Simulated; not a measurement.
# LiNbO2: interstitial N

What does interstitial N do to the electrons of LiNbO2? The defect is relaxed in a supercell and its densities are compared with the perfect crystal's.

Program: an electronic-structure code. Level of theory: DFT PBE, scalar-relativistic, plane waves, PAW. These are calculated values, not measurements.

## (1) The system as given

It takes space group P6_3/mmc (No. 194, hexagonal). The conventional cell has a = 2.921 Å, b = 2.921 Å, c = 10.459 Å, α = 90.00°, β = 90.00°, γ = 120.00°. Li (site symmetry -3m) has 6 O at 2.16 Å as nearest neighbours. Nb (site symmetry -6m2) has 6 O at 2.11 Å as nearest neighbours. O (site symmetry 3m) has 3 Nb at 2.11 Å and 3 Li at 2.16 Å as nearest neighbours.

As a file:

```xyz
32
Lattice="5.8420 0.0000 0.0000 -2.9210 5.0593 0.0000 0.0000 0.0000 10.4590" Properties=species:S:1:pos:R:3 pbc="T T T"
Li    0.0000    0.0000    0.0000
Li   -1.4605    2.5297    0.0000
Li    2.9210    0.0000    0.0000
Li    1.4605    2.5297    0.0000
Li    0.0000    0.0000    5.2295
Li   -1.4605    2.5297    5.2295
Li    2.9210    0.0000    5.2295
Li    1.4605    2.5297    5.2295
Nb    0.0000    1.6864    7.8442
Nb   -1.4605    4.2161    7.8442
Nb    2.9210    1.6864    7.8442
Nb    1.4605    4.2161    7.8442
Nb    1.4605    0.8432    2.6147
Nb    0.0000    3.3729    2.6147
Nb    4.3815    0.8432    2.6147
Nb    2.9210    3.3729    2.6147
O     0.0000    1.6864    1.3440
O    -1.4605    4.2161    1.3440
O     2.9210    1.6864    1.3440
O     1.4605    4.2161    1.3440
O     1.4605    0.8432    6.5735
O     0.0000    3.3729    6.5735
O     4.3815    0.8432    6.5735
O     2.9210    3.3729    6.5735
O     0.0000    1.6864    3.8855
O    -1.4605    4.2161    3.8855
O     2.9210    1.6864    3.8855
O     1.4605    4.2161    3.8855
O     1.4605    0.8432    9.1150
O     0.0000    3.3729    9.1150
O     4.3815    0.8432    9.1150
O     2.9210    3.3729    9.1150
```

The runs take a perfect supercell of 32 atoms; the defect goes to fractional position (0.000, 0.000, 0.833).

## (2) The perfect supercell

Contents of input.yaml:

```yaml
crystal:
  lattice:
    - [5.842, 0.0, 0.0]
    - [-2.921, 5.05932, 0.0]
    - [0.0, 0.0, 10.459]
  atoms:
    - { symbol: Li, position: [0.0, 0.0, 0.0] }
    - { symbol: Li, position: [0.0, 0.5, 0.0] }
    - { symbol: Li, position: [0.5, 0.0, 0.0] }
    - { symbol: Li, position: [0.5, 0.5, 0.0] }
    - { symbol: Li, position: [0.0, 0.0, 0.5] }
    - { symbol: Li, position: [0.0, 0.5, 0.5] }
    - { symbol: Li, position: [0.5, 0.0, 0.5] }
    - { symbol: Li, position: [0.5, 0.5, 0.5] }
    - { symbol: Nb, position: [0.166667, 0.333333, 0.75] }
    - { symbol: Nb, position: [0.166667, 0.833333, 0.75] }
    - { symbol: Nb, position: [0.666667, 0.333333, 0.75] }
    - { symbol: Nb, position: [0.666667, 0.833333, 0.75] }
    - { symbol: Nb, position: [0.333333, 0.166667, 0.25] }
    - { symbol: Nb, position: [0.333333, 0.666667, 0.25] }
    - { symbol: Nb, position: [0.833333, 0.166667, 0.25] }
    - { symbol: Nb, position: [0.833333, 0.666667, 0.25] }
    - { symbol: O, position: [0.166667, 0.333333, 0.1285] }
    - { symbol: O, position: [0.166667, 0.833333, 0.1285] }
    - { symbol: O, position: [0.666667, 0.333333, 0.1285] }
    - { symbol: O, position: [0.666667, 0.833333, 0.1285] }
    - { symbol: O, position: [0.333333, 0.166667, 0.6285] }
    - { symbol: O, position: [0.333333, 0.666667, 0.6285] }
    - { symbol: O, position: [0.833333, 0.166667, 0.6285] }
    - { symbol: O, position: [0.833333, 0.666667, 0.6285] }
    - { symbol: O, position: [0.166667, 0.333333, 0.3715] }
    - { symbol: O, position: [0.166667, 0.833333, 0.3715] }
    - { symbol: O, position: [0.666667, 0.333333, 0.3715] }
    - { symbol: O, position: [0.666667, 0.833333, 0.3715] }
    - { symbol: O, position: [0.333333, 0.166667, 0.8715] }
    - { symbol: O, position: [0.333333, 0.666667, 0.8715] }
    - { symbol: O, position: [0.833333, 0.166667, 0.8715] }
    - { symbol: O, position: [0.833333, 0.666667, 0.8715] }
basis:
  ecutwfc: 420
  fft_grid_basis: typed
kpoints:
  mp_grid: { grid: [3, 3, 1] }
hamiltonian:
  xc: pbe
  pseudopotentials: { kind: paw }
scf:
  occupations: { method: gaussian, width: 0.05 }
output:
  forces: true
  stress: false
  eigenvalues: true
  bader: false
  write_density: true
  volumetric_format: npy
```

Command:

```
$ dft run input.yaml --threads 4 --pin off --max-ram 10240MiB --backend cpu --events-out ev --progress --plain --runs-dir out
```

The program printed (excerpt; [...] marks lines left out):

```text
Warning: the atoms were moved onto the symmetric positions of the space group found under crystal.symmetry.tolerance 1.0e-5 (fractional; no operation is sought that the atoms, as they stand in a round, miss by more than twice it, and no atom is moved by as much as it), and the run uses [...]
Warning: RAYON_NUM_THREADS=4 ignored (pool sized by the plan → 4); use --threads N
[...]
Pseudopotentials: kind: paw
Pseudopotential: Li, paw, valence charge 3, recommended cutoff 420 eV (normal), Li.paw
Pseudopotential: Nb, paw, valence charge 13, recommended cutoff 420 eV (normal), Nb.paw
Pseudopotential: O, paw, valence charge 6, recommended cutoff 420 eV (normal), O.paw
Functional definition: PBE
[...]
Crystal: 32 atoms, lattice volume = 309.132 Å³
[...]
k-points: 3 of 9
[...]
SCF iter   1: F=—  HF=-47171.121037 eV  |F-HF|=—  |Δ(HF+E_count)|=         —  Δρ=8.80e-3  dr2=1.03e-1  ethr=1.77e-3  ⟨swp⟩=5.7  Hψ=1737  notcnv=0
[...]
SCF iter   7: F=-47171.132593 eV  HF=-47171.132593 eV  |F-HF|=1.11e-9  |Δ(HF+E_count)|=   2.99e-8  Δρ=1.39e-6  dr2=5.89e-9  ethr=4.46e-11  ⟨swp⟩=9.3  Hψ=1495  notcnv=0
[...]
SCF converged after 7 iterations
Free energy (F): -47171.132593 eV
[...]
E sigma→0 (E₀):  -47171.132593 eV
Fermi energy:    14.562913 eV
[...]
--- Forces (eV/Å), atoms counted from 1 ---
  atom   1  Li     0.00000000    -0.00000000    -0.00000000
  atom   2  Li     0.00000000    -0.00000000    -0.00000000
  atom   3  Li     0.00000000    -0.00000000    -0.00000000
  atom   4  Li     0.00000000     0.00000000    -0.00000000
  atom   5  Li     0.00000000    -0.00000000    -0.00000000
  atom   6  Li     0.00000000     0.00000000     0.00000000
  atom   7  Li     0.00000000     0.00000000    -0.00000000
  atom   8  Li     0.00000000     0.00000000    -0.00000000
[...]
--- Band table (eV) ---
[...]
```

Run time: 2.8 s. Hardware: 4 threads of Intel Xeon Platinum 8259CL at 2.50GHz (Skylake/Cascade Lake), shared host; peak memory 0.93 GiB.

(Part 1 of 4 ends here.)
